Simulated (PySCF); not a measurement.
# Solver options tried on SnS⁺

Aim: find out which solver settings change the answer for SnS⁺.

Program: PySCF 2.14.0. Level of theory: method and basis as typed in the scripts. These are calculated values, not measurements.

10 further runs of the same task are left out: 10 that didn't finish.

**1. Where the work starts**

SnS⁺: 2 atoms, charge 1, spin multiplicity 2.

Bond lengths: Sn1–S2 2.313 Å.

**2. The run that the others are compared with**

Input file input.py:

```python
from pyscf import gto, dft

mol = gto.M(
    atom='Sn 0 0 0; S 0 0 2.313',
    basis='lanl2dz',
    ecp={'Sn': 'lanl2dz', 'S': 'lanl2dz'},
    charge=1,
    spin=1,
    symmetry=True,
    verbose=4,
)
mf = dft.UKS(mol, xc='o3lyp')
mf.kernel()
mf.dip_moment()
print('orbital energies (hartree):', [e[max(0, n-3):n+3].round(4) for e, n in zip(mf.mo_energy, mol.nelec)])
```

Command:

```console
$ OMP_NUM_THREADS=1 python input.py
```

The log of this run is left out.

In short: E(SCF) = -13.169188 Eh, 12 cycles, ⟨S²⟩ = 0.757.

The bond length is a typed value, not an optimised one. The dipole of an ion depends on the origin.

**3. Second-order solver on**

Edit 1 changes second-order solver: off → on.

Changes to input.py since step 2:

```diff
@@ -12,2 +12,3 @@
 mf = dft.UKS(mol, xc='o3lyp')
+mf = mf.newton()
 mf.kernel()
```

Command:

```console
$ OMP_NUM_THREADS=1 python input.py
```

The program printed:

```text
[lines on the frontier levels of each cycle are left out]
PySCF version 2.14.0

[INPUT] verbose = 4
[INPUT] num. atoms = 2
[INPUT] num. electrons = 9
[INPUT] charge = 1
[INPUT] spin (= nelec alpha-beta = 2S) = 1
[INPUT] symmetry True subgroup None
[INPUT] Mole.unit = angstrom
[INPUT] Symbol           X                Y                Z      unit          X                Y                Z       unit  Magmom
[INPUT]  1 Sn     0.000000000000   0.000000000000   0.000000000000 AA    0.000000000000   0.000000000000   0.000000000000 Bohr   0.0
[INPUT]  2 S      0.000000000000   0.000000000000   2.313000000000 AA    0.000000000000   0.000000000000   4.370936526119 Bohr   0.0

nuclear repulsion = 5.49081412108949
point group symmetry = Coov
symmetry origin: [0.         0.         1.05962098]
symmetry axis x: [1. 0. 0.]
symmetry axis y: [0. 1. 0.]
symmetry axis z: [0. 0. 1.]
num. orbitals of irrep A1 = 8
num. orbitals of irrep E1x = 4
num. orbitals of irrep E1y = 4
number of shells = 8
number of NR pGTOs = 24
number of NR cGTOs = 16
basis = lanl2dz
ecp = {'Sn': 'lanl2dz', 'S': 'lanl2dz'}
Freeze 0 electrons in irreps []
    9 free electrons in irreps A1 E1x E1y

******** <class 'pyscf.soscf.newton_ah.SecondOrderSymAdaptedUKS'> ********
method = SecondOrderSymAdaptedUKS
initial guess = minao
damping factor = 0
level_shift factor = 0
DIIS = <class 'pyscf.scf.diis.CDIIS'>
diis_start_cycle = 1
diis_space = 8
diis_damp = 0
SCF conv_tol = 1e-09
SCF conv_tol_grad = None
SCF max_cycles = 50
direct_scf = True
direct_scf_tol = 1e-13
number electrons alpha = 5  beta = 4
XC library pyscf.dft.libxc version 7.0.0
    S. Lehtola, C. Steigemann, M. J.T. Oliveira, and M. A.L. Marques.,  SoftwareX 7, 1–5 (2018)
XC functionals = o3lyp
    W.-M. Hoe, A. J. Cohen, and N. C. Handy.,  Chem. Phys. Lett. 341, 319–328 (2001)
    A. J. Cohen and N. C. Handy.,  Mol. Phys. 99, 607 (2001)
radial grids:
    Treutler-Ahlrichs [JCP 102, 346 (1995); DOI:10.1063/1.469408] (M4) radial grids

becke partition: Becke, JCP 88, 2547 (1988); DOI:10.1063/1.454033
pruning grids: <function nwchem_prune>
grids dens level: 3
symmetrized grids: True
atomic radii adjust function: <function treutler_atomic_radii_adjust>
small_rho_cutoff = 0
******** <class 'pyscf.dft.uks_symm.SymAdaptedUKS'> Newton solver flags ********
SCF tol = 1e-09
conv_tol_grad = None
max. SCF cycles = 50
direct_scf = True
direct_scf_tol = 1e-13
max_cycle_inner = 12
max_stepsize = 0.05
ah_start_tol = 1e+09
ah_level_shift = 0
ah_conv_tol = 1e-12
ah_lindep = 1e-14
ah_start_cycle = 1
ah_max_cycle = 40
ah_grad_trust_region = 2.5
kf_interval = 4
kf_trust_region = 5
canonicalization = True
Set conv_tol_grad to 3.16228e-05
tot grids = 40840

Initial guess E= -12.3715254999427  |g|= 0.888504
macro= 0  E= -13.1369530062078  delta_E= -0.765428  |g|= 0.221574  3 KF 11 JK
macro= 1  E= -13.1681131862908  delta_E= -0.0311602  |g|= 0.0277655  3 KF 11 JK
macro= 2  E= -13.1691874519436  delta_E= -0.00107427  |g|= 0.00283326  3 KF 10 JK
macro= 3  E= -13.1691879296974  delta_E= -4.77754e-07  |g|= 1.90513e-05  2 KF 8 JK
macro= 4  E= -13.1691879296974  delta_E= 3.55271e-15  |g|= 4.92385e-06  1 KF 2 JK
Canonicalize SCF orbitals
macro X = 5  E=-13.1691879296974  |g|= 4.92385e-06  total 13 KF 48 JK
converged SCF energy = -13.1691879296974  <S^2> = 0.7570591  2S+1 = 2.0070467

WARN: System has nonzero charge 1; the dipole moment is origin-dependent.
Location of origin: [0. 0. 0.]

Dipole moment(X, Y, Z, Debye):  0.00000,  0.00000, -0.03950
orbital energies (hartree): [array([-0.5404, -0.4965, -0.4965, -0.3538, -0.3538, -0.2469]), array([-0.6537, -0.4836, -0.4836, -0.4621, -0.3444, -0.3444])]
```

Wall time 4.8 s (1 thread of Intel Xeon Platinum 8259CL at 2.50GHz, shared host).

Outcome: E(SCF) = -13.169188 Eh (no change), 5 macro-iterations, ⟨S²⟩ = 0.757.

**4. Smearing width 0.2 hartree**

Edit 2 changes smearing width: none → 0.2 hartree.

Changes to input.py since step 2:

```diff
@@ -1,2 +1,2 @@
-from pyscf import gto, dft
+from pyscf import gto, dft, scf
 
@@ -12,2 +12,3 @@
 mf = dft.UKS(mol, xc='o3lyp')
+mf = scf.addons.smearing_(mf, sigma=0.2, method='fermi')
 mf.kernel()
```

Command:

```console
$ OMP_NUM_THREADS=1 python input.py
```

The program printed:

```text
PySCF version 2.14.0

[INPUT] verbose = 4
[INPUT] num. atoms = 2
[INPUT] num. electrons = 9
[INPUT] charge = 1
[INPUT] spin (= nelec alpha-beta = 2S) = 1
[INPUT] symmetry True subgroup None
[INPUT] Mole.unit = angstrom
[INPUT] Symbol           X                Y                Z      unit          X                Y                Z       unit  Magmom
[INPUT]  1 Sn     0.000000000000   0.000000000000   0.000000000000 AA    0.000000000000   0.000000000000   0.000000000000 Bohr   0.0
[INPUT]  2 S      0.000000000000   0.000000000000   2.313000000000 AA    0.000000000000   0.000000000000   4.370936526119 Bohr   0.0

nuclear repulsion = 5.49081412108949
point group symmetry = Coov
symmetry origin: [0.         0.         1.05962098]
symmetry axis x: [1. 0. 0.]
symmetry axis y: [0. 1. 0.]
symmetry axis z: [0. 0. 1.]
num. orbitals of irrep A1 = 8
num. orbitals of irrep E1x = 4
num. orbitals of irrep E1y = 4
number of shells = 8
number of NR pGTOs = 24
number of NR cGTOs = 16
basis = lanl2dz
ecp = {'Sn': 'lanl2dz', 'S': 'lanl2dz'}

******** <class 'pyscf.scf.smearing.SmearingSymAdaptedUKS'> ********
method = SmearingSymAdaptedUKS
initial guess = minao
damping factor = 0
level_shift factor = 0
DIIS = <class 'pyscf.scf.diis.CDIIS'>
diis_start_cycle = 1
diis_space = 8
diis_damp = 0
SCF conv_tol = 1e-09
SCF conv_tol_grad = None
SCF max_cycles = 50
direct_scf = True
direct_scf_tol = 1e-13
number electrons alpha = 5  beta = 4
XC library pyscf.dft.libxc version 7.0.0
    S. Lehtola, C. Steigemann, M. J.T. Oliveira, and M. A.L. Marques.,  SoftwareX 7, 1–5 (2018)
XC functionals = o3lyp
    W.-M. Hoe, A. J. Cohen, and N. C. Handy.,  Chem. Phys. Lett. 341, 319–328 (2001)
    A. J. Cohen and N. C. Handy.,  Mol. Phys. 99, 607 (2001)
radial grids:
    Treutler-Ahlrichs [JCP 102, 346 (1995); DOI:10.1063/1.469408] (M4) radial grids

becke partition: Becke, JCP 88, 2547 (1988); DOI:10.1063/1.454033
pruning grids: <function nwchem_prune>
grids dens level: 3
symmetrized grids: True
atomic radii adjust function: <function treutler_atomic_radii_adjust>
small_rho_cutoff = 0
Freeze 0 electrons in irreps []
    9 free electrons in irreps A1 E1x E1y
Set gradient conv threshold to 3.16228e-05
tot grids = 40840
init E= -5.0931853745664
    sigma = 0.2  Optimized mu = -0.0638853062012  entropy = 13.1432530737
    Total E(T) = -11.2019813694657  Free energy = -13.8306319842  E0 = -12.5163066768329
cycle= 1 E= -11.2019813694657  delta_E= -6.11  |g|= 1.34  |ddm|=  3.1
    sigma = 0.2  Optimized mu = -0.744354763772  entropy = 7.88201781223
    Total E(T) = -11.8121187015242  Free energy = -13.3885222639698  E0 = -12.600320482747
cycle= 2 E= -11.8121187015242  delta_E= -0.61  |g|= 1.21  |ddm|= 2.03
    sigma = 0.2  Optimized mu = -0.574060289727  entropy = 11.3531972461
    Total E(T) = -12.3514283369151  Free energy = -14.6220677861402  E0 = -13.4867480615276
cycle= 3 E= -12.3514283369151  delta_E= -0.539  |g|= 0.0878  |ddm|= 0.988
    sigma = 0.2  Optimized mu = -0.530524800964  entropy = 11.3753637474
    Total E(T) = -12.3493469460901  Free energy = -14.6244196955672  E0 = -13.4868833208286
cycle= 4 E= -12.3493469460901  delta_E= 0.00208  |g|= 0.0522  |ddm|= 0.0981
    sigma = 0.2  Optimized mu = -0.525122106768  entropy = 11.4528758847
    Total E(T) = -12.3354697330274  Free energy = -14.6260449099746  E0 = -13.480757321501
cycle= 5 E= -12.3354697330274  delta_E= 0.0139  |g|= 0.00615  |ddm|= 0.0362
    sigma = 0.2  Optimized mu = -0.525458285914  entropy = 11.4434621551
    Total E(T) = -12.337375792744  Free energy = -14.6260682237567  E0 = -13.4817220082504
cycle= 6 E= -12.337375792744  delta_E= -0.00191  |g|= 0.000432  |ddm|= 0.00422
    sigma = 0.2  Optimized mu = -0.525486892776  entropy = 11.443985354
    Total E(T) = -12.337271272466  Free energy = -14.6260683432561  E0 = -13.4816698078611
cycle= 7 E= -12.337271272466  delta_E= 0.000105  |g|= 2.18e-05  |ddm|= 0.000279
    sigma = 0.2  Optimized mu = -0.525487920292  entropy = 11.4439615559
    Total E(T) = -12.3372760323633  Free energy = -14.6260683435513  E0 = -13.4816721879573
cycle= 8 E= -12.3372760323633  delta_E= -4.76e-06  |g|= 2.14e-06  |ddm|= 1.38e-05
    sigma = 0.2  Optimized mu = -0.525487866219  entropy = 11.4439588622
    Total E(T) = -12.3372765711161  Free energy = -14.6260683435541  E0 = -13.4816724573351
cycle= 9 E= -12.3372765711161  delta_E= -5.39e-07  |g|= 3.52e-08  |ddm|= 1.36e-06
    sigma = 0.2  Optimized mu = -0.525487864987  entropy = 11.4439588978
    Total E(T) = -12.3372765639952  Free energy = -14.6260683435541  E0 = -13.4816724537746
cycle= 10 E= -12.3372765639952  delta_E= 7.12e-09  |g|= 9.23e-09  |ddm|= 1.63e-08
    sigma = 0.2  Optimized mu = -0.525487866108  entropy = 11.4439588995
    Total E(T) = -12.337276563662  Free energy = -14.6260683435541  E0 = -13.481672453608
cycle= 11 E= -12.337276563662  delta_E= 3.33e-10  |g|= 6.63e-09  |ddm|= 2.43e-09
    sigma = 0.2  Optimized mu = -0.525487863478  entropy = 11.4439589268
    Total E(T) = -12.3372765581858  Free energy = -14.6260683435541  E0 = -13.48167245087
Extra cycle  E= -12.3372765581858  delta_E= 5.48e-09  |g|= 1.12e-08  |ddm|= 1.15e-08
converged SCF energy = -12.3372765581858  <S^2> = 7.1054274e-15  2S+1 = 1

WARN: System has nonzero charge 1; the dipole moment is origin-dependent.
Location of origin: [0. 0. 0.]

Dipole moment(X, Y, Z, Debye):  0.00000,  0.00000,  6.95773
orbital energies (hartree): [array([-0.6057, -0.6057, -0.5511, -0.3662, -0.3662, -0.2715]), array([-0.7188, -0.6057, -0.6057, -0.5511, -0.3662, -0.3662])]
```

It took 2.4 s on 1 thread of Intel Xeon Platinum 8259CL at 2.50GHz, shared host.

The smearing width (0.2 hartree) was meant as a poor choice, so the numbers below may not describe SnS⁺ as the base run means it. Outcome: E(SCF) = -12.337277 Eh, 11 cycles, ⟨S²⟩ = 0.000.

Smearing with one chemical potential does not keep the typed spin. The energy is that at the smeared occupations, without the entropy term. Smearing with one chemical potential need not keep the typed spin, and ⟨S²⟩ has no meaning at fractional occupations. Both spins end with the same levels: the smearing has lost the typed open shell.

**5. Convergence threshold 1e-05 hartree**

Edit 3 changes convergence threshold: default → 1e-05 hartree.

Changes to input.py since step 2:

```diff
@@ -12,2 +12,3 @@
 mf = dft.UKS(mol, xc='o3lyp')
+mf.conv_tol = 1e-05
 mf.kernel()
```

Command:

```console
$ OMP_NUM_THREADS=1 python input.py
```

The program printed:

```text
[lines on the frontier levels of each cycle are left out]
PySCF version 2.14.0

[INPUT] verbose = 4
[INPUT] num. atoms = 2
[INPUT] num. electrons = 9
[INPUT] charge = 1
[INPUT] spin (= nelec alpha-beta = 2S) = 1
[INPUT] symmetry True subgroup None
[INPUT] Mole.unit = angstrom
[INPUT] Symbol           X                Y                Z      unit          X                Y                Z       unit  Magmom
[INPUT]  1 Sn     0.000000000000   0.000000000000   0.000000000000 AA    0.000000000000   0.000000000000   0.000000000000 Bohr   0.0
[INPUT]  2 S      0.000000000000   0.000000000000   2.313000000000 AA    0.000000000000   0.000000000000   4.370936526119 Bohr   0.0

nuclear repulsion = 5.49081412108949
point group symmetry = Coov
symmetry origin: [0.         0.         1.05962098]
symmetry axis x: [1. 0. 0.]
symmetry axis y: [0. 1. 0.]
symmetry axis z: [0. 0. 1.]
num. orbitals of irrep A1 = 8
num. orbitals of irrep E1x = 4
num. orbitals of irrep E1y = 4
number of shells = 8
number of NR pGTOs = 24
number of NR cGTOs = 16
basis = lanl2dz
ecp = {'Sn': 'lanl2dz', 'S': 'lanl2dz'}

******** <class 'pyscf.dft.uks_symm.SymAdaptedUKS'> ********
method = SymAdaptedUKS
initial guess = minao
damping factor = 0
level_shift factor = 0
DIIS = <class 'pyscf.scf.diis.CDIIS'>
diis_start_cycle = 1
diis_space = 8
diis_damp = 0
SCF conv_tol = 1e-05
SCF conv_tol_grad = None
SCF max_cycles = 50
direct_scf = True
direct_scf_tol = 1e-13
number electrons alpha = 5  beta = 4
XC library pyscf.dft.libxc version 7.0.0
    S. Lehtola, C. Steigemann, M. J.T. Oliveira, and M. A.L. Marques.,  SoftwareX 7, 1–5 (2018)
XC functionals = o3lyp
    W.-M. Hoe, A. J. Cohen, and N. C. Handy.,  Chem. Phys. Lett. 341, 319–328 (2001)
    A. J. Cohen and N. C. Handy.,  Mol. Phys. 99, 607 (2001)
radial grids:
    Treutler-Ahlrichs [JCP 102, 346 (1995); DOI:10.1063/1.469408] (M4) radial grids

becke partition: Becke, JCP 88, 2547 (1988); DOI:10.1063/1.454033
pruning grids: <function nwchem_prune>
grids dens level: 3
symmetrized grids: True
atomic radii adjust function: <function treutler_atomic_radii_adjust>
small_rho_cutoff = 0
Freeze 0 electrons in irreps []
    9 free electrons in irreps A1 E1x E1y
Set gradient conv threshold to 0.00316228
tot grids = 40840
init E= -5.0931853745664

cycle= 1 E= -12.3715254999427  delta_E= -7.28  |g|= 0.889  |ddm|= 2.85
cycle= 2 E= -11.8456203937383  delta_E= 0.526  |g|= 0.983  |ddm|= 2.11
cycle= 3 E= -13.0307942093282  delta_E= -1.19  |g|= 0.397  |ddm|= 1.74
cycle= 4 E= -13.1550900133903  delta_E= -0.124  |g|= 0.101  |ddm|= 0.521
cycle= 5 E= -13.1655271711739  delta_E= -0.0104  |g|= 0.0569  |ddm|= 0.228
cycle= 6 E= -13.1690013328299  delta_E= -0.00347  |g|= 0.0037  |ddm|= 0.071
cycle= 7 E= -13.1691223062009  delta_E= -0.000121  |g|= 0.0023  |ddm|= 0.0231
cycle= 8 E= -13.1691866021469  delta_E= -6.43e-05  |g|= 0.000352  |ddm|= 0.0283
cycle= 9 E= -13.1691878266547  delta_E= -1.22e-06  |g|= 0.000319  |ddm|= 0.00457
Extra cycle  E= -13.1691864571584  delta_E= 1.37e-06  |g|= 0.00121  |ddm|= 0.00169
converged SCF energy = -13.1691864571584  <S^2> = 0.75705549  2S+1 = 2.0070431

WARN: System has nonzero charge 1; the dipole moment is origin-dependent.
Location of origin: [0. 0. 0.]

Dipole moment(X, Y, Z, Debye):  0.00000,  0.00000, -0.06984
orbital energies (hartree): [array([-0.5404, -0.4967, -0.4967, -0.3537, -0.3537, -0.2469]), array([-0.6537, -0.4837, -0.4837, -0.4621, -0.3444, -0.3444])]
```

Wall time 2 s (1 thread of Intel Xeon Platinum 8259CL at 2.50GHz, shared host).

Result: E(SCF) = -13.169186 Eh (no change), 9 cycles, ⟨S²⟩ = 0.757.

**6. Comparison**

| run | E(SCF) (hartree) | from base (eV) | cycles | gap, α spin (eV) |
| --- | --- | --- | --- | --- |
| base | -13.169188 | 0 | 12 | 3.88 |
| second-order solver on | -13.169188 | 0.0000 | 5 macro | 3.88 |
| smearing width 0.2 hartree (poor choice) | -12.337277 | not comparable | 11 | n/a |
| convergence threshold 1e-05 hartree | -13.169186 | 0.0000 | 9 | 3.89 |

Wall time on 1 thread of Intel Xeon Platinum 8259CL at 2.50GHz, shared host, start-up included: base 2.8 s; second-order solver on 4.8 s; smearing width 0.2 hartree (poor choice) 2.4 s; convergence threshold 1e-05 hartree 2 s.

Distance from each run's final energy (log10 hartree) by cycle:

| run | cycle 1 | cycle 2 | cycle 3 | cycle 5 | cycle 8 | cycle 12 |
| --- | --- | --- | --- | --- | --- | --- |
| base | -0.1 | 0.1 | -0.9 | -2.4 | -5.9 | -10.9 |
| second-order solver on | -1.5 | -3.0 | -6.3 | < -11 | done | done |
| smearing width 0.2 hartree (poor choice) | 0.1 | -0.3 | -1.8 | -2.7 | -6.3 | done |
| convergence threshold 1e-05 hartree | -0.1 | 0.1 | -0.9 | -2.4 | -6.8 | done |

What this shows: The SCF energy stays the same, to the digits that matter, with second-order solver on or convergence threshold 1e-05 hartree. Rows marked «poor choice» come from settings spoiled on purpose.
